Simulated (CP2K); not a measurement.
# A workflow on C14H10 (SMILES c1ccc2c(c1)ccc1ccccc12)

Aim: a structure relaxation (PDG), then the harmonic vibrations of C14H10. 

Program for the calculation: CP2K 2026.2.

4 further runs of the same task are left out: 4 set aside as unsound or not needed.

**What was measured.**

CRC Handbook of Chemistry and Physics quotes, for the gas at 298.15 K: heat of formation 49.6 kcal/mol.

The runs below are set against these values where they give the same quantity.

## 1. The structure to begin with

C14H10: 24 atoms, total charge 0, spin state singlet. As SMILES, `c1ccc2c(c1)ccc1ccccc12`. The shape is that of a GFN2-xTB optimisation. The run starts from this shape.

Some bond lengths: C1–C2 1.395 Å, C2–C3 1.373 Å, C3–C4 1.404 Å, C4–C5 1.415 Å, C1–C6 1.371 Å, C5–C6 1.404 Å, C5–C7 1.424 Å, C7–C8 1.351 Å, C8–C9 1.424 Å, C9–C10 1.404 Å, C10–C11 1.371 Å, C11–C12 1.395 Å, C12–C13 1.373 Å, C4–C14 1.443 Å, C9–C14 1.415 Å, C13–C14 1.404 Å. Some angles: C1–C2–C3 120.5°, C2–C1–C6 119.6°, C2–C3–C4 121.4°, C3–C4–C5 117.8°, C3–C4–C14 123.1°, C5–C4–C14 119.1°, C4–C5–C6 119.7°, C4–C5–C7 119.9°, C6–C5–C7 120.4°, C1–C6–C5 121.0°.

## 2. A structure relaxation at PDG (run 1)

molecule.xyz reads:

```xyz
24

C     -3.474800    -0.686300     0.087310
C     -2.757790    -1.191780     1.172090
C     -1.401480    -0.996570     1.261910
C     -0.696860    -0.288190     0.275140
C     -1.430570     0.223670    -0.821320
C     -2.816510     0.010440    -0.892610
C     -0.760090     0.952170    -1.844940
C      0.573150     1.165230    -1.789600
C      1.352060     0.665980    -0.706500
C      2.737080     0.892700    -0.664190
C      3.498730     0.416470     0.371170
C      2.889500    -0.303990     1.398910
C      1.536610    -0.537230     1.378680
C      0.727550    -0.063470     0.332960
H     -4.541320    -0.846400     0.024510
H     -3.274970    -1.740610     1.945900
H     -0.877670    -1.400430     2.113760
H     -3.357910     0.409270    -1.739150
H     -1.348760     1.331610    -2.668380
H      1.079580     1.718760    -2.568050
H      3.194410     1.452550    -1.468010
H      4.563740     0.595090     0.396070
H      3.488110    -0.680720     2.215690
H      1.098200    -1.098270     2.188650
```

job.inp reads:

```
&GLOBAL
  PROJECT job
  RUN_TYPE GEO_OPT
  PRINT_LEVEL LOW
&END GLOBAL

&FORCE_EVAL
  METHOD Quickstep
  &DFT
    &QS
      METHOD PDG
      EPS_DEFAULT 1.0E-10
      &SE
        &COULOMB
          CUTOFF [angstrom] 50
          RC_RANGE [angstrom] 0
        &END COULOMB
        &EXCHANGE
          CUTOFF [angstrom] 50
          RC_RANGE [angstrom] 0
        &END EXCHANGE
      &END SE
    &END QS
    ! cluster boundary conditions
    &POISSON
      PERIODIC NONE
      POISSON_SOLVER ANALYTIC
    &END POISSON
    &SCF
      SCF_GUESS ATOMIC
      EPS_SCF 1.0E-07
      MAX_SCF 100
      ADDED_MOS 2
      &DIAGONALIZATION
        ALGORITHM STANDARD
      &END DIAGONALIZATION
      &MIXING
        METHOD DIRECT_P_MIXING
        ALPHA 0.4
      &END MIXING
    &END SCF
    &PRINT
      &MOMENTS
        PERIODIC F
        REFERENCE COM
        MAX_MOMENT 1
      &END MOMENTS
      &MULLIKEN OFF
      &END MULLIKEN
      &HIRSHFELD OFF
      &END HIRSHFELD
    &END PRINT
  &END DFT
  ! atoms, cell and kinds
  &SUBSYS
    ! box in angstrom
    &CELL
      ABC 21.1 15.5 16.9
      PERIODIC NONE
    &END CELL
    &TOPOLOGY
      COORD_FILE_NAME molecule.xyz
      COORD_FILE_FORMAT XYZ
      &CENTER_COORDINATES
      &END CENTER_COORDINATES
    &END TOPOLOGY
  &END SUBSYS
&END FORCE_EVAL

! ionic moves
&MOTION
  &GEO_OPT
    OPTIMIZER BFGS
    MAX_ITER 100
    MAX_FORCE 1.0E-04
    RMS_FORCE 6.7E-05
  &END GEO_OPT
  ! extra output
  &PRINT
    &TRAJECTORY
      &EACH
        GEO_OPT 1
      &END EACH
    &END TRAJECTORY
    &FORCES ON
      &EACH
        GEO_OPT 1
      &END EACH
    &END FORCES
    &RESTART OFF
    &END RESTART
    &RESTART_HISTORY OFF
    &END RESTART_HISTORY
  &END PRINT
&END MOTION
```

Launch:

```
$ OMP_NUM_THREADS=1 cp2k.psmp -i job.inp > job.out 2>&1
```

Output:

```text
CP2K| version string:                                       CP2K version 2026.2
[...]
 GLOBAL| Method name                                                        CP2K
[...]
 GLOBAL| Run type                                                        GEO_OPT
[...]
                             - Atoms:                                         24
[...]
                             - Spherical basis functions:                     66
[...]
 Number of electrons:                                                         66
[...]
     1 P_Mix/Diag. 0.40E+00    0.0     0.70458950       -46.4538756896 -4.65E+01
[...]
  *** SCF run converged in    21 steps ***
[...]
 ENERGY| Total FORCE_EVAL ( QS ) energy [hartree]            -67.726141493943487
[...]
 OPT| Step number                                                              0
[...]
 OPT| Total energy [hartree]                                      -67.7261414939
[...]
 OPT| Step number                                                             10
[...]
 OPT| Total energy [hartree]                                      -67.7338413588
[...]
 OPT| Step number                                                             11
[...]
 OPT| Total energy [hartree]                                      -67.7338420314
[...]
 ***                    GEOMETRY OPTIMIZATION COMPLETED                      ***
[...]
    13 DIIS/Diag.  0.53E-07    0.0     0.00000010       -67.7338420314 -1.42E-13
  *** SCF run converged in    13 steps ***
  Core-core repulsion energy [eV]:                           9095.43094907662999
  Core Hamiltonian energy [eV]:                             -2777.18011376143386
  Two-electron integral energy [eV]:                       -16322.76482182336804
  Electronic energy [eV]:                                  -10938.56252467311788
  Total energy [eV]:                                        -1843.13157559648766
  Atomic reference energy [eV]:                              1845.54148840945936
  Heat of formation [kcal/mol]:                                55.57391409735107
[...]
 SE_DIPOLE| Moment [Debye]          0.00015171      -0.00258636       0.00644306
 SE_DIPOLE| Derivative [a.u.]       0.00000000       0.00000000       0.00000000
 ENERGY| Total FORCE_EVAL ( QS ) energy [hartree]            -67.733842031426292
[...]
```

It took 3.3 s on 1 thread of Intel Xeon Platinum 8259CL at 2.50GHz (Skylake/Cascade Lake), shared host; peak memory 0.19 GiB.

The path in brief:

| step | energy from the first frame kept (eV) | largest force (eV/Å) |
| --- | --- | --- |
| 1 | 0.0000 | 0.4572 |
| 2 | -0.0288 | 0.1830 |
| 3 | -0.0389 | 0.1451 |
| 4 | -0.0417 | 0.2345 |
| 5 | -0.0508 | 0.1396 |
| 6 | -0.0538 | 0.0709 |
| 7 | -0.0551 | 0.0707 |
| 8 | -0.0555 | 0.0373 |
| 9 | -0.0557 | 0.0337 |
| 10 | -0.0557 | 0.0093 |
| 11 | -0.0558 | 0.0050 |
| 12 | -0.0558 | 0.0050 |

After the run. Some bond lengths: C1–C2 1.408 Å, C2–C3 1.378 Å, C3–C4 1.411 Å, C4–C5 1.401 Å, C1–C6 1.380 Å, C5–C6 1.412 Å, C5–C7 1.437 Å, C7–C8 1.358 Å, C8–C9 1.437 Å, C9–C10 1.412 Å, C10–C11 1.380 Å, C11–C12 1.408 Å, C12–C13 1.378 Å, C4–C14 1.442 Å, C9–C14 1.401 Å, C13–C14 1.411 Å. Some angles: C1–C2–C3 120.1°, C2–C1–C6 120.4°, C2–C3–C4 120.1°, C3–C4–C5 119.7°, C3–C4–C14 120.8°, C5–C4–C14 119.4°, C4–C5–C6 119.6°, C4–C5–C7 120.0°, C6–C5–C7 120.4°, C1–C6–C5 120.0°.

## 3. The harmonic vibrations at PDG (run 2)

molecule.xyz reads:

```xyz
24

C      7.082668     7.066529     8.783987
C      7.819668     6.560951     9.872600
C      9.180478     6.768044     9.943118
C      9.840996     7.488342     8.924762
C      9.107882     7.992194     7.842798
C      7.714210     7.772545     7.780934
C      9.773820     8.728576     6.804029
C     11.114226     8.941784     6.859329
C     11.889932     8.433850     7.957080
C     13.283539     8.656359     8.009488
C     14.020827     8.163299     9.066238
C     13.392168     7.438119    10.097139
C     12.032586     7.215416    10.057115
C     11.264702     7.712868     8.982381
H      5.993206     6.892093     8.739607
H      7.301150     5.998607    10.668675
H      9.795437     6.382531    10.788655
H      7.137117     8.169630     6.926239
H      9.172424     9.116254     5.961699
H     11.631432     9.508174     6.063595
H     13.775561     9.225724     7.200195
H     15.110746     8.334680     9.111281
H     13.994560     7.048945    10.936479
H     11.501615     6.646684    10.854826
```

mol.inp reads:

```
&GLOBAL
  PROJECT_NAME mol
  RUN_TYPE VIBRATIONAL_ANALYSIS
  PRINT_LEVEL LOW
&END GLOBAL

&VIBRATIONAL_ANALYSIS
  DX 0.01
  INTENSITIES T
  NPROC_REP 1
  &PRINT
    &PROGRAM_RUN_INFO ON
    &END PROGRAM_RUN_INFO
  &END PRINT
&END VIBRATIONAL_ANALYSIS

&FORCE_EVAL
  METHOD QS
  &DFT
    CHARGE 0
    MULTIPLICITY 1
    &QS
      METHOD PDG
      EPS_DEFAULT 1.0E-10
      &SE
        &COULOMB
          CUTOFF [angstrom] 50
          RC_RANGE [angstrom] 0
        &END COULOMB
        &EXCHANGE
          CUTOFF [angstrom] 50
          RC_RANGE [angstrom] 0
        &END EXCHANGE
      &END SE
    &END QS
    &POISSON
      PERIODIC NONE
      POISSON_SOLVER ANALYTIC
    &END POISSON
    # self-consistent field
    &SCF
      SCF_GUESS ATOMIC
      EPS_SCF 1.0E-08
      MAX_SCF 100
      ADDED_MOS 2
      &DIAGONALIZATION
        ALGORITHM STANDARD
      &END DIAGONALIZATION
      &MIXING
        METHOD DIRECT_P_MIXING
        ALPHA 0.4
      &END MIXING
    &END SCF
    &PRINT
      &MOMENTS
        PERIODIC F
        REFERENCE COM
        MAX_MOMENT 1
      &END MOMENTS
      &MULLIKEN OFF
      &END MULLIKEN
      &HIRSHFELD OFF
      &END HIRSHFELD
    &END PRINT
  &END DFT
  # atoms, cell and kinds
  &SUBSYS
    # vacuum box
    &CELL
      ABC [angstrom] 21.1 15.5 17
      PERIODIC NONE
    &END CELL
    &TOPOLOGY
      COORD_FILE_NAME molecule.xyz
      COORD_FILE_FORMAT XYZ
      &CENTER_COORDINATES
      &END CENTER_COORDINATES
    &END TOPOLOGY
  &END SUBSYS
&END FORCE_EVAL
```

Launch:

```
$ OMP_NUM_THREADS=1 cp2k.psmp mol.inp > mol.out
```

Output:

```text
CP2K| version string:                                       CP2K version 2026.2
[...]
 GLOBAL| Method name                                                        CP2K
[...]
 GLOBAL| Run type                                           VIBRATIONAL_ANALYSIS
[...]
                             - Atoms:                                         24
[...]
                             - Spherical basis functions:                     66
[...]
  Dipole moment [Debye]
    X=    0.00433453 Y=   -0.00286303 Z=    0.00693730     Total=     0.00866668
 VIB| REPLICA Nr.    1- Energy and Forces for particle:   12  coordinate: Y + DY
[...]
 VIB|Frequency (cm^-1)  8.8617054922E+01    1.0690072561E+02    2.0125365385E+02
 VIB|IR int (KM/Mole)   6.2724923087E-01    1.9998641391E-07    4.1937554832E+00
[...]
 VIB|Frequency (cm^-1)  2.9370431667E+03    2.9500408906E+03    2.9501062847E+03
 VIB|IR int (KM/Mole)   1.1236501009E+01    1.0786142872E+02    6.6867167168E+00
[...]
 VIB|Frequency (cm^-1)  2.9540150823E+03    2.9663695208E+03    2.9669291478E+03
 VIB|IR int (KM/Mole)   5.4057364617E+01    1.6553967200E+02    6.3073354087E+00
[...]
```

Wall time 23 s (1 thread of Intel Xeon Platinum 8259CL at 2.50GHz (Skylake/Cascade Lake), shared host); peak memory 0.19 GiB.

## 4. Results

| quantity | value |
| --- | --- |
| run 1, PDG: total energy at the end | -67.73384 Eh |
| run 1, PDG: dipole moment (of the density that the program reports) | 0.01 D |
| run 1, PDG: heat of formation | 55.6 kcal/mol |
| run 2, PDG: lowest harmonic wavenumber | 89 cm⁻¹ |
| run 2, PDG: highest harmonic wavenumber | 2967 cm⁻¹ |
| run 2, PDG: zero-point energy | 508.8 kJ/mol |

**Reading.** The optimisation (run 1, PDG) took 11 steps and changed the energy by -0.210 eV. The measured heat of formation at 298 K is 49.6 kcal/mol (CRC Handbook of Chemistry and Physics); the method is off by +6.0 kcal/mol. All 66 modes (run 2, PDG) are real, so the shape is a minimum at this level.
